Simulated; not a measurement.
# The series with 40 electrons, Zr to Fm⁶⁰⁺

The task here is to estimate one member of a computed series from the others.

Program: a radial shooting solver on a logarithmic mesh, Libxc functionals. Level of theory: Dirac Kohn-Sham, PBE, spin-unpolarised, spherical densities, finite nucleus; open shells fill j = l - 1/2 first. These are calculated values, not measurements, unless marked.

## The atom as given

| Quantity | Value |
| --- | --- |
| electrons | 40 |
| ions | Zr, Tc³⁺, Pd⁶⁺, In⁹⁺, Te¹²⁺, Cs¹⁵⁺, Ce¹⁸⁺, Pm²¹⁺, Gd²⁴⁺, Ho²⁷⁺, Yb³⁰⁺, Ta³³⁺, Os³⁶⁺, Au³⁹⁺, Pb⁴²⁺, At⁴⁵⁺, Ra⁴⁸⁺, Pa⁵¹⁺, Pu⁵⁴⁺, Bk⁵⁷⁺, Fm⁶⁰⁺ |
| configuration | NIST ground configuration of each |

The first run:

The run's settings:

```text
Z 40
configuration [Kr] 4d2 5s2
relativity Dirac
functional pbe,pbe
spin unpolarised
j_filling energy
nucleus finite rms 4.2694 fm
c 137.035999084
```

Steps of the session up to this table: Zr, [Kr] 4d2 5s2.

One table of the session follows, with a row left open; its other results are not shown here.

Radial moments (bohr):

| level | <r> | outermost maximum (interpolated) | 90 % within | nodes |
| --- | --- | --- | --- | --- |
| 3d3/2 | 0.4505 | 0.346 | 0.725 | 0 |
| 3d5/2 | ? | ? | ? | ? |
| 4s1/2 | 1.213 | 1.08 | 1.77 | 3 |
| 4p1/2 | 1.348 | 1.16 | 2.01 | 2 |
| 4p3/2 | 1.379 | 1.19 | 2.05 | 2 |
| 5s1/2 | 3.733 | 3.16 | 5.55 | 4 |
| 4d3/2 | 2.286 | 1.59 | 3.80 | 1 |
| 4d5/2 | 2.315 | 1.60 | 3.86 | 1 |

Q: Estimate the row for 3d5/2 from the others.

**Answer.** <r>: 0.4540; outermost maximum (interpolated): 0.349; 90 % within: 0.730; nodes: 0. In the column «<r>» it lies between 3d3/2 (0.4505) and 4s1/2 (1.213).

Timing: 21 timed runs behind this took 0.08 to 0.1 s of wall time each (median 0.09 s), on one thread (processor not recorded).
